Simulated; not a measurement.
# C2H6ClGaGeO2: a spread of methods and bases

Aim: run C2H6ClGaGeO2 under a spread of inputs, and see what each costs and gives.

Program: an electronic-structure code, Gaussian basis. Level of theory: the settings change from run to run. These are calculated values, not measurements.

**1. The molecule**

An earlier PBE0-D4 in a triple-zeta def2 set relaxation fixed the geometry.

13 atoms, charge 0, spin multiplicity 1.

Atoms are counted from 1 here; the program's logs count them from 0.

Bond lengths: Cl1–Ge2 2.166 Å, Ge2–C3 1.929 Å, Ge2–O7 1.775 Å, Ge2–H8 1.530 Å, C3–Ga4 1.972 Å, C3–H9 1.091 Å, C3–H10 1.094 Å, Ga4–O5 1.790 Å, Ga4–H11 1.552 Å, O5–C6 1.388 Å, C6–O7 1.406 Å, C6–H12 1.095 Å, C6–H13 1.099 Å. Angles: Cl1–Ge2–C3 106.7°, Cl1–Ge2–O7 107.8°, Cl1–Ge2–H8 108.5°, C3–Ge2–O7 106.7°, C3–Ge2–H8 120.9°, O7–Ge2–H8 105.7°, Ge2–C3–Ga4 104.5°, Ge2–C3–H9 112.1°, Ge2–C3–H10 109.8°, Ga4–C3–H9 112.7°, Ga4–C3–H10 109.4°, H9–C3–H10 108.3°, C3–Ga4–O5 114.4°, C3–Ga4–H11 132.0°, O5–Ga4–H11 113.6°, Ga4–O5–C6 128.0°, O5–C6–O7 115.1°, O5–C6–H12 108.4° and more.

Geometry (Å):

```mol
C2H6ClGaGeO2
  3D, bonds by distance, orders not assigned

 13 13  0  0  0  0  0  0  0  0999 V2000
   -0.1371    0.3759    2.6648 Cl  0  0
   -0.1725   -1.0344    1.0214 Ge  0  0
    1.4837   -0.8051    0.0603 C   0  0
    1.1845    0.7851   -1.0664 Ga  0  0
   -0.5190    1.3302   -1.1400 O   0  0
   -1.6171    0.7924   -0.4835 C   0  0
   -1.4746   -0.5481   -0.0826 O   0  0
   -0.5816   -2.4049    1.5655 H   0  0
    2.3358   -0.6901    0.7316 H   0  0
    1.6658   -1.6744   -0.5788 H   0  0
    2.1509    1.6529   -1.9164 H   0  0
   -2.4710    0.8067   -1.1695 H   0  0
   -1.8477    1.4136    0.3934 H   0  0
  1  2  8  0
  2  3  8  0
  3  4  8  0
  4  5  8  0
  5  6  8  0
  6  7  8  0
  2  8  8  0
  3  9  8  0
  3 10  8  0
  4 11  8  0
  6 12  8  0
  6 13  8  0
  2  7  8  0
M  END
```

**2. wB97M-V/def2-SVPD**

Set apart from the defaults: density fitting with def2-universal-jkfit.

Input file in.yaml:

```yaml
crystal:
  periodic: [false, false, false]
  atoms:
    - {symbol: Cl, position_ang: [-0.137101, 0.375917, 2.664841]}
    - {symbol: Ge, position_ang: [-0.172457, -1.034371, 1.021445]}
    - {symbol: C, position_ang: [1.483714, -0.805094, 0.060349]}
    - {symbol: Ga, position_ang: [1.184506, 0.785107, -1.066408]}
    - {symbol: O, position_ang: [-0.518967, 1.330195, -1.140036]}
    - {symbol: C, position_ang: [-1.617125, 0.792417, -0.483515]}
    - {symbol: O, position_ang: [-1.474567, -0.548051, -0.082592]}
    - {symbol: H, position_ang: [-0.581632, -2.404888, 1.565534]}
    - {symbol: H, position_ang: [2.335754, -0.690109, 0.731577]}
    - {symbol: H, position_ang: [1.665757, -1.674354, -0.578751]}
    - {symbol: H, position_ang: [2.150898, 1.652933, -1.916368]}
    - {symbol: H, position_ang: [-2.471044, 0.806691, -1.169460]}
    - {symbol: H, position_ang: [-1.847737, 1.413597, 0.393372]}
basis:
  gaussian: {orbitals: def2-SVPD, fitting: {mean_field: def2-universal-jkfit}}
hamiltonian: {xc: {name: wB97M-V}}
```

Launch:

```console
$ dft run in.yaml --threads 2 --pin off --events-out ev --progress --plain --max-ram 22528MiB --backend cpu
```

Log (excerpt; [...] marks lines left out):

```text
Functional definition: wB97M-V
  name "wB97M-V"
  cite "Mardirossian & Head-Gordon, J. Chem. Phys. 144, 214110 (2016) doi:10.1063/1.4952647"
  cite "Becke, J. Chem. Phys. 107, 8554 (1997) doi:10.1063/1.475007"
  cite "Vydrov & Van Voorhis, J. Chem. Phys. 133, 244103 (2010) doi:10.1063/1.3521275"
  # Of w^i u^j: cxij and so on, Table III.
[...]
  gx(w, u) = 1 - cx + cx01*u + cx10*w
  gss(w, u) = css00 + css04*u^4 + css10*w + css20*w^2 + css43*w^4*u^3
  gos(w, u) = cos00 + cos10*w + (cos20 + cos21*u)*w^2 + (cos60 + cos61*u)*w^6
[...]
      + integral(e_c_pw_mod_opposite_spin*gos(b97_w_opposite, b97_u_opposite)) + vv10(b, c)
1072 factors; integrals over basis functions are off by at most 3.2e-1 eV
1072 factors; integrals over basis functions are off by at most 4.9e-5 eV
[...]
mean field -127656.95721160 eV, -4691.3066485328 hartree, gradient 6.1e-5 eV, S^2 0.000000; 0 other end points of the search recorded, 0 dependent functions left out
reference -127656.95728401 eV, -4691.3066511938 hartree; 57, 57 occupied and 180, 180 virtual orbitals, 1072 factors
Total energy: -127656.95728401 eV, -4691.3066511938 hartree
```

Run time: 26 s. Hardware: 2 threads of AMD EPYC 7R13, shared host; peak memory 1.4 GiB.

**3. CAM-B3LYP/def2-mTZVPP**

Options: D4 dispersion.

Edit in.yaml of step 2 so:

```diff
@@ -17,3 +17,4 @@
 basis:
-  gaussian: {orbitals: def2-SVPD, fitting: {mean_field: def2-universal-jkfit}}
-hamiltonian: {xc: {name: wB97M-V}}
+  gaussian: {orbitals: def2-mTZVPP}
+hamiltonian: {xc: {name: CAM-B3LYP}, dispersion: d4}
+output: {forces: true}
```

The command is unchanged.

Log (excerpt; [...] marks lines left out):

```text
Functional definition: CAM-B3LYP
  name "CAM-B3LYP"
  cite "Yanai, Tew & Handy, Chem. Phys. Lett. 393, 51 (2004) doi:10.1016/j.cplett.2004.06.011"
  cite "Iikura, Tsuneda, Yanai & Hirao, J. Chem. Phys. 115, 3540 (2001) doi:10.1063/1.1383587"
  cite "Becke, Phys. Rev. A 38, 3098 (1988) doi:10.1103/PhysRevA.38.3098"
  cite "Lee, Yang & Parr, Phys. Rev. B 37, 785 (1988) doi:10.1103/PhysRevB.37.785"
  cite "Vosko, Wilk & Nusair, Can. J. Phys. 58, 1200 (1980) doi:10.1139/p80-159"
[...]
  # Exact exchange under (alpha + beta erf(omega r))/r, Becke's under what is left of 1/r.
[...]
1983 factors; integrals over basis functions are off by at most 1.1e-3 eV
582 factors; integrals over basis functions are off by at most 7.5e-6 eV
[...]
Atom 3 at     1.184506     0.785107    -1.066408 Å, force     0.151325     0.116482    -0.122906 eV/Å
Atom 4 at    -0.518967     1.330195    -1.140036 Å, force     0.195777     0.018291    -0.069473 eV/Å
Atom 5 at    -1.617125     0.792417    -0.483515 Å, force    -0.423047     0.195528     0.015922 eV/Å
Atom 6 at    -1.474567    -0.548051    -0.082592 Å, force     0.047078    -0.101121     0.038476 eV/Å
Atom 7 at    -0.581632    -2.404888     1.565534 Å, force     0.044778     0.138718    -0.049718 eV/Å
Atom 8 at     2.335754    -0.690109     0.731577 Å, force    -0.025922    -0.005806    -0.035703 eV/Å
Atom 9 at     1.665757    -1.674354    -0.578751 Å, force     0.003487     0.040225     0.029848 eV/Å
Atom 10 at     2.150898     1.652933    -1.916368 Å, force    -0.078120    -0.077251     0.068339 eV/Å
Atom 11 at    -2.471044     0.806691    -1.169460 Å, force     0.065464     0.001231     0.045471 eV/Å
Atom 12 at    -1.847737     1.413597     0.393372 Å, force     0.028224    -0.056613    -0.062257 eV/Å
Dipole moment:     0.448516    -0.355564    -0.161860 e Å
```

Wall time 13 s (2 threads of AMD EPYC 7R13, shared host); peak memory 1 GiB.

Largest force 0.466 eV/Å, dipole 2.86 D.

**4. PBEsol/6-31G***

Edit in.yaml of step 3 so:

```diff
@@ -17,4 +17,4 @@
 basis:
-  gaussian: {orbitals: def2-mTZVPP}
-hamiltonian: {xc: {name: CAM-B3LYP}, dispersion: d4}
+  gaussian: {orbitals: "6-31G*"}
+hamiltonian: {xc: {name: PBEsol}}
 output: {forces: true}
```

Launched as before.

Log (excerpt; [...] marks lines left out):

```text
Functional definition: PBEsol
  name "PBEsol"
  cite "Perdew et al., Phys. Rev. Lett. 100, 136406 (2008) doi:10.1103/PhysRevLett.100.136406"
  cite "Perdew, Burke & Ernzerhof, Phys. Rev. Lett. 77, 3865 (1996) doi:10.1103/PhysRevLett.77.3865"
  parent pbesol
[...]
1846 factors; their error is unknown
[...]
mean field -127521.66367004 eV, -4686.3347025858 hartree, gradient 4.3e-5 eV, S^2 0.000000; 0 other end points of the search recorded, 0 dependent functions left out
[...]
reference -127521.66372627 eV, -4686.3347046521 hartree; 57, 57 occupied and 104, 104 virtual orbitals, 1846 factors
Total energy: -127521.66372627 eV, -4686.3347046521 hartree
Atom 0 at    -0.137101     0.375917     2.664841 Å, force     0.002595     0.161252     0.230165 eV/Å
Atom 1 at    -0.172457    -1.034371     1.021445 Å, force     0.395367     0.072254    -0.026179 eV/Å
[...]
Atom 3 at     1.184506     0.785107    -1.066408 Å, force     0.101444    -0.267613     0.197806 eV/Å
Atom 4 at    -0.518967     1.330195    -1.140036 Å, force     0.062362     0.455294    -0.337478 eV/Å
Atom 5 at    -1.617125     0.792417    -0.483515 Å, force     0.318022    -0.204725     0.102103 eV/Å
Atom 6 at    -1.474567    -0.548051    -0.082592 Å, force    -0.476857    -0.345288    -0.204929 eV/Å
Atom 7 at    -0.581632    -2.404888     1.565534 Å, force    -0.097312    -0.223463     0.076598 eV/Å
Atom 8 at     2.335754    -0.690109     0.731577 Å, force     0.344676     0.095366     0.291461 eV/Å
Atom 9 at     1.665757    -1.674354    -0.578751 Å, force     0.038280    -0.346733    -0.270209 eV/Å
Atom 10 at     2.150898     1.652933    -1.916368 Å, force     0.033337     0.083320    -0.074228 eV/Å
Atom 11 at    -2.471044     0.806691    -1.169460 Å, force    -0.352857    -0.007507    -0.289833 eV/Å
Atom 12 at    -1.847737     1.413597     0.393372 Å, force    -0.096636     0.286737     0.367762 eV/Å
Dipole moment:     0.380459    -0.343778    -0.170720 e Å
```

It took 3.4 s on 2 threads of AMD EPYC 7R13, shared host; peak memory 0.27 GiB.

Largest force 0.623 eV/Å, dipole 2.60 D.

**5. CAM-B3LYP/def2-SVPD**

This run has multiplicity 3, density fitting with def2-universal-jkfit, D3(BJ) dispersion.

Edit in.yaml of step 4 so:

```diff
@@ -17,4 +17,5 @@
 basis:
-  gaussian: {orbitals: "6-31G*"}
-hamiltonian: {xc: {name: PBEsol}}
+  gaussian: {orbitals: def2-SVPD, fitting: {mean_field: def2-universal-jkfit}}
+magnetization: {spin_polarized: true, initial_magnetization: 2}
+hamiltonian: {xc: {name: CAM-B3LYP}, dispersion: d3bj}
 output: {forces: true}
```

Same command.

Log:

```text
Functional definition: CAM-B3LYP
  name "CAM-B3LYP"
  cite "Yanai, Tew & Handy, Chem. Phys. Lett. 393, 51 (2004) doi:10.1016/j.cplett.2004.06.011"
  cite "Iikura, Tsuneda, Yanai & Hirao, J. Chem. Phys. 115, 3540 (2001) doi:10.1063/1.1383587"
  cite "Becke, Phys. Rev. A 38, 3098 (1988) doi:10.1103/PhysRevA.38.3098"
  cite "Lee, Yang & Parr, Phys. Rev. B 37, 785 (1988) doi:10.1103/PhysRevB.37.785"
  cite "Vosko, Wilk & Nusair, Can. J. Phys. 58, 1200 (1980) doi:10.1139/p80-159"
  parameter alpha = 0.19
  parameter beta = 0.46
  parameter omega = 0.33/bohr
  parameter ac = 0.81
  # Exact exchange under (alpha + beta erf(omega r))/r, Becke's under what is left of 1/r.
  exchange = (1 - alpha - beta)*b88_x + beta*b88_x_sr(omega) + alpha*exact_x + beta*exact_x_lr(omega)
  correlation = (1 - ac)*vwn5_c + ac*lyp_c
1072 factors; integrals over basis functions are off by at most 3.2e-1 eV
1072 factors; integrals over basis functions are off by at most 1.1e-4 eV
mean field evaluation 1: about -127651.8272 eV, gradient 5.3e1 eV
mean field evaluation 2: about -127622.5631 eV, gradient 1.0e2 eV
mean field evaluation 4: about -127662.9746 eV, gradient 5.8e0 eV
mean field evaluation 8: about -127663.7549 eV, gradient 1.4e0 eV
mean field evaluation 16: about -127664.3122 eV, gradient 2.5e-1 eV
mean field evaluation 32: about -127664.3632 eV, gradient 1.6e-5 eV
mean field -127664.36321041 eV, -4691.5788139691 hartree, gradient 1.6e-6 eV, S^2 2.008463; 6 other end points of the search recorded, 0 dependent functions left out
the calculation of the forces begins
reference -127664.36336970 eV, -4691.5788198231 hartree; 58, 56 occupied and 179, 181 virtual orbitals, 1072 factors
Total energy: -127664.71185298 eV, -4691.5916263475 hartree
Atom 0 at    -0.137101     0.375917     2.664841 Å, force    -0.161168     0.065064     0.118561 eV/Å
Atom 1 at    -0.172457    -1.034371     1.021445 Å, force     0.926808    -0.354151     0.343376 eV/Å
Atom 2 at     1.483714    -0.805094     0.060349 Å, force    -0.396990    -0.825670     0.667020 eV/Å
Atom 3 at     1.184506     0.785107    -1.066408 Å, force     3.148707     0.234236    -0.906873 eV/Å
Atom 4 at    -0.518967     1.330195    -1.140036 Å, force    -3.668578     0.300211     1.201231 eV/Å
Atom 5 at    -1.617125     0.792417    -0.483515 Å, force     1.132779    -1.429288    -0.757438 eV/Å
Atom 6 at    -1.474567    -0.548051    -0.082592 Å, force    -0.627083     1.210890    -0.469321 eV/Å
Atom 7 at    -0.581632    -2.404888     1.565534 Å, force    -0.058140     0.100366    -0.099467 eV/Å
Atom 8 at     2.335754    -0.690109     0.731577 Å, force     0.089862     0.202453     0.156960 eV/Å
Atom 9 at     1.665757    -1.674354    -0.578751 Å, force     0.024107    -0.034741    -0.231981 eV/Å
Atom 10 at     2.150898     1.652933    -1.916368 Å, force    -0.093484    -0.222316    -0.001459 eV/Å
Atom 11 at    -2.471044     0.806691    -1.169460 Å, force    -0.338562     0.300651    -0.256246 eV/Å
Atom 12 at    -1.847737     1.413597     0.393372 Å, force     0.021743     0.452295     0.235638 eV/Å
Dipole moment:    -0.460542    -0.453408     0.136638 e Å
```

Run time: 99 s. Hardware: 2 threads of AMD EPYC 7R13, shared host; peak memory 2 GiB.

Largest force 3.872 eV/Å, dipole 3.17 D, ⟨S²⟩ 2.008.

**6. RPA/def2-mTZVPP**

Options: the search for lower states set to full.

Edit in.yaml of step 5 so:

```diff
@@ -17,5 +17,5 @@
 basis:
-  gaussian: {orbitals: def2-SVPD, fitting: {mean_field: def2-universal-jkfit}}
-magnetization: {spin_polarized: true, initial_magnetization: 2}
-hamiltonian: {xc: {name: CAM-B3LYP}, dispersion: d3bj}
-output: {forces: true}
+  gaussian: {orbitals: def2-mTZVPP}
+hamiltonian: {xc: {name: HSE06}}
+correlation: {method: rpa}
+scf: {lower_state_search: full}
```

The command is unchanged.

Log (excerpt; [...] marks lines left out):

```text
Functional definition: HSE06
  name "HSE06"
  cite "Heyd, Scuseria & Ernzerhof, J. Chem. Phys. 118, 8207 (2003) doi:10.1063/1.1564060"
  cite "Krukau, Vydrov, Izmaylov & Scuseria, J. Chem. Phys. 125, 224106 (2006) doi:10.1063/1.2404663"
  cite "Heyd & Scuseria, J. Chem. Phys. 120, 7274 (2004) doi:10.1063/1.1668634"
  cite "Ernzerhof & Perdew, J. Chem. Phys. 109, 3313 (1998) doi:10.1063/1.476928"
  cite "Perdew, Burke & Ernzerhof, Phys. Rev. Lett. 77, 3865 (1996) doi:10.1103/PhysRevLett.77.3865"
  parent pbe
[...]
  # The whole range is PBE's own exchange, as in plane waves. The composition of these papers is wPBEh.
[...]
1983 factors; integrals over basis functions are off by at most 1.1e-3 eV
133 factors; integrals over basis functions are off by at most 2.3e-7 eV
[...]
mean field -127664.19053035 eV, -4691.5724680939 hartree, gradient 2.0e-6 eV, S^2 0.000000; 0 other end points of the search recorded, 0 dependent functions left out
27 core orbitals not correlated: weight in the atoms' cores, before any rotation towards them, 1.000 or more for the frozen orbitals, at most 0.000 for the correlated occupied ones
reference -127545.04819151 eV, -4687.1940678993 hartree; 30, 30 occupied and 158, 158 virtual orbitals, 1983 factors
Total energy: -127594.19369001 eV, -4689.0001316572 hartree
```

Run time: 17 s. Hardware: 2 threads of AMD EPYC 7R13, shared host; peak memory 0.89 GiB.

[end of part 1 of 2]
